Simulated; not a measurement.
# SiC2N4: field gradients as cell or settings change, part 4 of 4

Aim: follow the field gradients at the nuclei of SiC2N4 through further changes. The cell is a COD entry. Its positions were relaxed in an earlier run. Planned: ions relaxed at fixed cell; functional r2SCAN at the relaxed positions; a check of lower_state_search with xc; a check of method with width with accuracy.

DFT, PBE, plane-wave PAW, default files, scalar-relativistic, as far as a step names no other. The steps go on from the part before.

## (5) A check on settings: scf.occupations.method = cold, scf.occupations.width = 0.1, accuracy = medium

Contents of input.yaml:

```yaml
crystal:
  lattice:
    - [6.1885, 0.0, 0.0]
    - [0.0, 6.1885, 0.0]
    - [0.0, 0.0, 6.1885]
  atoms:
    - { symbol: Si, position: [0.0, 0.0, 0.0] }
    - { symbol: Si, position: [0.5, 0.5, 0.5] }
    - { symbol: C, position: [0.75, 0.75, 0.75] }
    - { symbol: C, position: [0.75, 0.25, 0.25] }
    - { symbol: C, position: [0.25, 0.25, 0.75] }
    - { symbol: C, position: [0.25, 0.75, 0.25] }
    - { symbol: "N", position: [0.8567194649, 0.8567194649, 0.8567194649] }
    - { symbol: "N", position: [0.6432805351, 0.3567194649, 0.3567194649] }
    - { symbol: "N", position: [0.1432805351, 0.1432805351, 0.8567194649] }
    - { symbol: "N", position: [0.3567194649, 0.6432805351, 0.3567194649] }
    - { symbol: "N", position: [0.8567194649, 0.1432805351, 0.1432805351] }
    - { symbol: "N", position: [0.6432805351, 0.6432805351, 0.6432805351] }
    - { symbol: "N", position: [0.1432805351, 0.8567194649, 0.1432805351] }
    - { symbol: "N", position: [0.3567194649, 0.3567194649, 0.6432805351] }
kpoints:
  mp_grid: { grid: [5, 5, 5] }
scf:
  occupations: { method: cold, width: 0.1 }
hamiltonian:
  xc: pbe
  pseudopotentials: { kind: paw }
output:
  forces: true
  stress: true
  populations: true
  efg:
    quadrupole_moments_barn: { "N": 0.02044 }
    contact_densities: true
accuracy: medium
```

Command:

```sh
$ dft run input.yaml --threads 4 --pin off --max-ram 8192MiB --backend cpu --events-out ev --progress --plain --runs-dir out
```

What it wrote:

```text
Warning: RAYON_NUM_THREADS=4 ignored (pool sized by the plan → 4); use --threads N
Engine: dft, aarch64-unknown-linux-gnu
Pseudopotentials: kind: paw
Pseudopotential: Si, paw, valence charge 4, recommended cutoff 420 eV (normal), Si.paw
Pseudopotential: C, paw, valence charge 4, recommended cutoff 420 eV (normal), C.paw
Pseudopotential: N, paw, valence charge 5, recommended cutoff 420 eV (normal), N.paw
Functional definition: PBE
  parameter kappa = 0.804
  parameter beta = 0.06672455060314922
  exchange = pbe_x(kappa = kappa, mu = beta*pi^2/3)
  correlation = pbe_c(beta = beta)
Crystal: 14 atoms, lattice volume = 237.004 Å³
Basis set: ecut = 420 eV, 4625 PW (Γ), exchange–correlation on 90×90×90 points (8 copies of the dense FFT grid, shifted against one another)
Bands: 46, of which v1, the nominal top of the filled ones, is band 32 counted from 1 (31 counted from 0)
Symmetry: 48 space group operations
Space group: Pn-3m (ITA 224), of the structure as read, at distance tolerance 6.2e-5 Å
k-points: 10 of 125
Non-local potential: Si, projectors of the file, l = 0: 2, l = 1: 2, l = 2: 2
Non-local potential: C, projectors of the file, l = 0: 2, l = 1: 2, l = 2: 1
Non-local potential: N, projectors of the file, l = 0: 2, l = 1: 2, l = 2: 1
PAW form: soft (Blöchl's): semilocal exchange-correlation on the pseudo side does not see the compensation charge
PAW one-centre angular grid: Si, 110 points (default); XC on 64 Gauss nodes
PAW one-centre angular grid: C, 110 points (default); XC on 64 Gauss nodes
PAW one-centre angular grid: N, 110 points (default); XC on 64 Gauss nodes
Initial density: superposition of atomic densities (neutral atoms: chi_scale 0, normalization atom), corrected by the library's trained network
Initial wavefunctions: pseudopotential atomic-orbital guess
Functional: x = pbe(κ = 0.804, μ = 0.2195149727645171), c = pbe(β = 0.06672455060314922)
SCF iter   1: F=—  HF=-5343.685308 eV  |F-HF|=—  |Δ(HF+E_count)|=         —  Δρ=5.36e-3  dr2=5.23e-2  ethr=1.77e-3  ⟨swp⟩=11.9  Hψ=2723  notcnv=0  defer=1
preconditioner: auto → Resta (q_TF=auto, 2.193 Å⁻¹)  ε∞=2.6  [insulator: Δε(μ)=4.178 eV  Ē_g=15.275 eV  σ=0.100 eV  W_gap=1.00  n_scr=32 (ndim 8)  ℏωp=19.3 eV  f_vac=0.359  D(μ)=-0.00/eV (n_scr^D=0)  ε∞_Penn≈2.6]
SCF iter   2: F=—  HF=-5343.685195 eV  |F-HF|=—  |Δ(HF+E_count)|=   1.13e-4  S|Δr|=    0.00e0  Δρ=2.64e-3  dr2=1.07e-2  ethr=8.16e-5  ⟨swp⟩=2.2  Hψ=787  notcnv=0  defer=38
SCF iter   3: F=—  HF=-5343.688993 eV  |F-HF|=—  |Δ(HF+E_count)|=   3.80e-3  S|Δr|=    0.00e0  Δρ=5.52e-4  dr2=4.68e-4  ethr=1.68e-5  ⟨swp⟩=2.5  Hψ=626  notcnv=0  defer=38
SCF iter   4: F=—  HF=-5343.689286 eV  |F-HF|=—  |Δ(HF+E_count)|=   2.93e-4  S|Δr|=    0.00e0  Δρ=1.64e-4  dr2=5.89e-5  ethr=7.32e-7  ⟨swp⟩=2.0  Hψ=701  notcnv=0  defer=38
SCF iter   5: F=—  HF=-5343.689251 eV  |F-HF|=—  |Δ(HF+E_count)|=   3.53e-5  S|Δr|=    0.00e0  Δρ=6.03e-5  dr2=1.02e-5  ethr=9.20e-8  ⟨swp⟩=2.0  Hψ=624  notcnv=0  defer=38
SCF iter   6: F=—  HF=-5343.689254 eV  |F-HF|=—  |Δ(HF+E_count)|=   3.29e-6  S|Δr|=    0.00e0  Δρ=1.37e-5  dr2=5.43e-7  ethr=1.59e-8  ⟨swp⟩=2.3  Hψ=707  notcnv=0  defer=38
SCF iter   7: F=-5343.689255 eV  HF=-5343.689255 eV  |F-HF|=6.01e-9  |Δ(HF+E_count)|=   4.84e-7  S|Δr|=    0.00e0  Δρ=3.61e-6  dr2=4.63e-8  ethr=1.56e-10  ⟨swp⟩=12.5  Hψ=2606  notcnv=0
SCF 1 converged in 7 iterations: F = -5343.689255 eV  dr2 = 4.63e-8
SCF converged after 7 iterations
Stability not checked: this state was not tested for a lower state beside it, because cold or Methfessel-Paxton smearing, or corrected tetrahedra, fill the levels in a way that the test cannot read (fill_not_monotonic; see scf.lower_state_search)
Free energy (F): -5343.689255 eV
Harris-Foulkes:  -5343.689255 eV  (|F-HF|=6.01e-9)
Internal energy: -5343.689255 eV  (E = F + TS)
E sigma→0 (E₀):  -5343.689255 eV
Fermi energy:    2.825028 eV
Step filling:    the computed levels leave a gap of 4.1866 eV = 41.9 smearing widths at the electron count; against every level under it full and every level over it empty, smearing changes F+E_penalty+E_count by -3.24e-195 meV and its σ→0 estimate by -2.62e-191 meV
--- Per-component energies (eV) ---
  E_band       = -500.098438
  E_kinetic    = 1576.631319
  E_local      = -4957.135926  (includes V_loc(G=0)·N_el)
  E_nonlocal   = 560.250783
  E_hartree    = 1739.617557
  E_xc         = -791.812432
  E_vxc        = -951.827963  (∫ρ·V_xc dr)
  E_paw        = -2460.740401  (= ΣΔE_a)
  E_vpaw       = -207.248319  (= ΣTr[D̂ρ^β])
  E_aug_tail   = 0.000937  (compensation charges beyond the density's cutoff)
  E_ewald      = -1010.501091
  E_smearing   = 0.000000  (= −TS)
  E_closure    = -0.000000  (closes the sum)
  Σ components = -5343.689255   (vs F -5343.689255, Δ=0.00e0)
--- Forces (eV/Å), atoms counted from 1 ---
  atom   1  Si     0.00000000     0.00000000     0.00000000
  atom   2  Si     0.00000000    -0.00000000     0.00000000
  atom   3  C      0.00000000    -0.00000000     0.00000000
  atom   4  C      0.00000000    -0.00000000     0.00000000
  atom   5  C      0.00000000     0.00000000    -0.00000000
  atom   6  C      0.00000000    -0.00000000     0.00000000
  atom   7  N      0.00882417     0.00882417     0.00882417
  atom   8  N     -0.00882417     0.00882417     0.00882417
  atom   9  N     -0.00882417    -0.00882417     0.00882417
  atom  10  N      0.00882417    -0.00882417     0.00882417
  atom  11  N      0.00882417    -0.00882417    -0.00882417
  atom  12  N     -0.00882417    -0.00882417    -0.00882417
  atom  13  N     -0.00882417     0.00882417    -0.00882417
  atom  14  N      0.00882417     0.00882417    -0.00882417
  max |Σ_I F_I| component: 6.94e-18 eV/Å
--- Stress (GPa, compression-positive) ---
       37.856196      -0.000000       0.000000
        0.000000      37.856196       0.000000
       -0.000000       0.000000      37.856196
  P = ⅓ Tr σ = 37.8562 GPa (378.562 kbar)
--- PAW observables at the nuclei: V_zz in 10²¹ V/m², potentials from the cell's mean, atoms counted from 1 ---
  atom   1  Si V_zz =    -0.000000   η = 0.0000   by run symmetry: forbidden
            electrostatic potential = -1354.065433 V   contact ρ = 12802.728854 e/Å³
  atom   2  Si V_zz =    -0.000000   η = 0.0000   by run symmetry: forbidden
            electrostatic potential = -1354.065433 V   contact ρ = 12802.728854 e/Å³
  atom   3  C  V_zz =    -3.394316   η = 0.0000   by run symmetry: allowed
            electrostatic potential = -407.474635 V   contact ρ = 869.796738 e/Å³
  atom   4  C  V_zz =    -3.394316   η = 0.0000   by run symmetry: allowed
            electrostatic potential = -407.474635 V   contact ρ = 869.796738 e/Å³
  atom   5  C  V_zz =    -3.394316   η = 0.0000   by run symmetry: allowed
            electrostatic potential = -407.474635 V   contact ρ = 869.796738 e/Å³
  atom   6  C  V_zz =    -3.394316   η = 0.0000   by run symmetry: allowed
            electrostatic potential = -407.474635 V   contact ρ = 869.796738 e/Å³
  atom   7  N  V_zz =    +2.203405   η = 0.0000   by run symmetry: allowed   C_q = +1.0890 MHz
            electrostatic potential = -508.489999 V   contact ρ = 1412.544158 e/Å³
  atom   8  N  V_zz =    +2.203405   η = 0.0000   by run symmetry: allowed   C_q = +1.0890 MHz
            electrostatic potential = -508.489999 V   contact ρ = 1412.544158 e/Å³
  atom   9  N  V_zz =    +2.203405   η = 0.0000   by run symmetry: allowed   C_q = +1.0890 MHz
            electrostatic potential = -508.489999 V   contact ρ = 1412.544158 e/Å³
  atom  10  N  V_zz =    +2.203405   η = 0.0000   by run symmetry: allowed   C_q = +1.0890 MHz
            electrostatic potential = -508.489999 V   contact ρ = 1412.544158 e/Å³
  atom  11  N  V_zz =    +2.203405   η = 0.0000   by run symmetry: allowed   C_q = +1.0890 MHz
            electrostatic potential = -508.489999 V   contact ρ = 1412.544158 e/Å³
  atom  12  N  V_zz =    +2.203405   η = 0.0000   by run symmetry: allowed   C_q = +1.0890 MHz
            electrostatic potential = -508.489999 V   contact ρ = 1412.544158 e/Å³
  atom  13  N  V_zz =    +2.203405   η = 0.0000   by run symmetry: allowed   C_q = +1.0890 MHz
            electrostatic potential = -508.489999 V   contact ρ = 1412.544158 e/Å³
  atom  14  N  V_zz =    +2.203405   η = 0.0000   by run symmetry: allowed   C_q = +1.0890 MHz
            electrostatic potential = -508.489999 V   contact ρ = 1412.544158 e/Å³
--- Band table (eV; the first three rows and the last of 10) ---
  k-point 0: bands = ["-18.6570", "-18.0448", "-18.0448", "-18.0448", "-17.2688", "-16.2181", "-16.2181", "-16.2181", "-11.7968", "-10.6135", "-8.0105", "-8.0105", "-8.0105", "-7.3268", "-7.3268", "-7.3268", "-5.1674", "-5.1674", "-4.6022", "-4.6022", "-4.6022", "-4.2625", "-4.2625", "-4.2625", "-1.5574", "-1.5574", "-1.5574", "-1.4742", "-1.4742", "0.6598", "0.6598", "0.6598", "4.8464", "5.5621", "5.5621", "5.5621", "6.4449", "6.4449", "8.5422", "8.5422", "8.5422", "9.0698", "9.0698", "9.2096", "9.2096", "9.2096"]
  k-point 1: bands = ["-18.6193", "-18.1499", "-18.0446", "-18.0446", "-17.1284", "-16.3060", "-16.2182", "-16.2182", "-11.6909", "-10.7436", "-8.0296", "-8.0296", "-7.9197", "-7.3751", "-7.2979", "-7.2979", "-5.1225", "-5.1031", "-4.6660", "-4.6039", "-4.6039", "-4.3856", "-4.3093", "-4.3093", "-1.5369", "-1.4672", "-1.3991", "-1.3991", "-1.2618", "0.4356", "0.4747", "0.4747", "5.0431", "5.6296", "5.7933", "5.7933", "6.3089", "6.7252", "7.6986", "8.5435", "8.5435", "8.9318", "9.0236", "9.0236", "9.1495", "9.5173"]
  k-point 2: bands = ["-18.5096", "-18.3413", "-18.0444", "-18.0444", "-16.8391", "-16.5369", "-16.2184", "-16.2184", "-11.4130", "-11.0567", "-8.0579", "-8.0579", "-7.7167", "-7.5138", "-7.2534", "-7.2534", "-4.9964", "-4.9203", "-4.8225", "-4.6540", "-4.6071", "-4.6071", "-4.3810", "-4.3810", "-1.4934", "-1.4657", "-1.0724", "-1.0724", "-0.7399", "-0.1073", "0.1086", "0.1086", "5.5542", "5.8902", "5.9926", "6.2562", "6.2562", "6.6380", "7.4189", "8.1813", "8.1813", "8.2453", "9.0827", "9.0827", "9.3895", "9.7819"]
  k-point 9: bands = ["-18.6036", "-18.1326", "-18.0532", "-18.0532", "-17.1703", "-16.2814", "-16.2178", "-16.2178", "-11.7158", "-10.7113", "-8.0164", "-8.0164", "-7.9580", "-7.3637", "-7.3442", "-7.3442", "-4.9086", "-4.9086", "-4.8288", "-4.8139", "-4.8139", "-4.2720", "-4.2720", "-4.1949", "-1.4756", "-1.4756", "-1.4279", "-1.2686", "-1.2686", "0.4018", "0.4018", "0.6284", "5.3870", "5.6029", "5.6029", "6.5698", "6.5698", "6.8934", "7.4246", "7.4246", "8.1178", "8.3136", "8.3136", "8.8754", "8.8754", "9.2238"]
--- Löwdin populations: 14 sites ---
  site symbol       q [e]
     0     Si      2.3226
     1     Si      2.3226
     2      C      3.5282
     3      C      3.5282
     4      C      3.5282
     5      C      3.5282
     6      N      5.5250
     7      N      5.5250
     8      N      5.5250
     9      N      5.5250
    10      N      5.5250
    11      N      5.5250
    12      N      5.5250
    13      N      5.5250
  spilling = 0.016286 (of n_electrons = 64.000000)
```

It took 3.8 s on 4 threads of Arm Neoverse V1, shared host; peak memory 0.65 GiB.

The run ends with gap on the mesh 4.19 eV, largest force 0.015 eV/Å, pressure 37.9 GPa.

Beside the values of step 2 (V_zz in 10²¹ V/m²):

| site | atoms | V_zz, PBE relaxed | V_zz, new settings | η, PBE relaxed | η, new settings |
| --- | --- | --- | --- | --- | --- |
| Si | 1, 2 | 0.00 | 0.00 | – | – |
| C | 3, 4, 5, … | -3.39 | -3.39 | 0.00 | 0.00 |
| N | 7, 8, 9, … | 2.20 | 2.20 | 0.00 | 0.00 |

The sizes of the gradients above 0.15 moved by less than 0.1 % at any site. The free energy stayed within 0.1 meV/atom.

## (6) Simulated spectra, from step 3

These are for the changed cell of step 3 (functional r2SCAN at the relaxed positions, ions not relaxed; gap on the mesh 4.64 eV, largest force 0.490 eV/Å, pressure 35.1 GPa).

¹⁴N (I = 1, Q = 20.44 mb) in zero field: pure quadrupole lines, for atoms at rest. Strengths are squared matrix elements for a powder, against the strongest line of the same site.

| site | count | line (MHz) | strength |
| --- | --- | --- | --- |
| N | 8 | 0.841 | 1.00 |

## (7) Summary of results

This closing draws on all 4 parts.

| quantity | value |
| --- | --- |
| state (step 2) | gap on the mesh 4.19 eV, largest force 0.015 eV/Å, pressure 37.9 GPa |
| V_zz by site, step 2 (10²¹ V/m²) | Si 0.00, C -3.39, N 2.20 |
| largest C_Q in size, step 2 | 1.09 MHz, ¹⁴N at N |
| step 2 (ions relaxed at fixed cell) against step 1 | 11 % at N (1.98 to 2.20) |
| step 3 (functional r2SCAN) against step 2 | 15 % at C (-3.39 to -3.90) |
| step 4 (scf.lower_state_search = standard, hamiltonian.xc = revpbe) against step 2 | 4 % at N (2.20 to 2.29) |
| step 5 (scf.occupations.method = cold, scf.occupations.width = 0.1, accuracy = medium) against step 2 | less than 0.1 % at any site |

The largest gradient sits at C (2 N at 1.14 Å, angle 180°). At Si the site symmetry forces it to zero. Some database positions were far from equilibrium, so the entry itself is in doubt. Relaxing moved atoms by up to 0.04 Å and single gradients by up to 11 % (gradients over 0.15 counted), a moderate change. Between PBE relaxed and r2SCAN the gradients differ by up to 15 %. For step 3: the ¹⁴N zero-field lines reach up to 0.841 MHz, for nuclei at rest; thermal motion mostly lowers such lines a little. At this cell the PBE pressure is 38 GPa, so with PBE the cell would grow if it were relaxed. The database positions were far from equilibrium, so the relaxed structure may not be the compound's real one.

These are semilocal Kohn-Sham gaps, which aren't the measured quantity. Such gaps usually fall short of the measured ones.
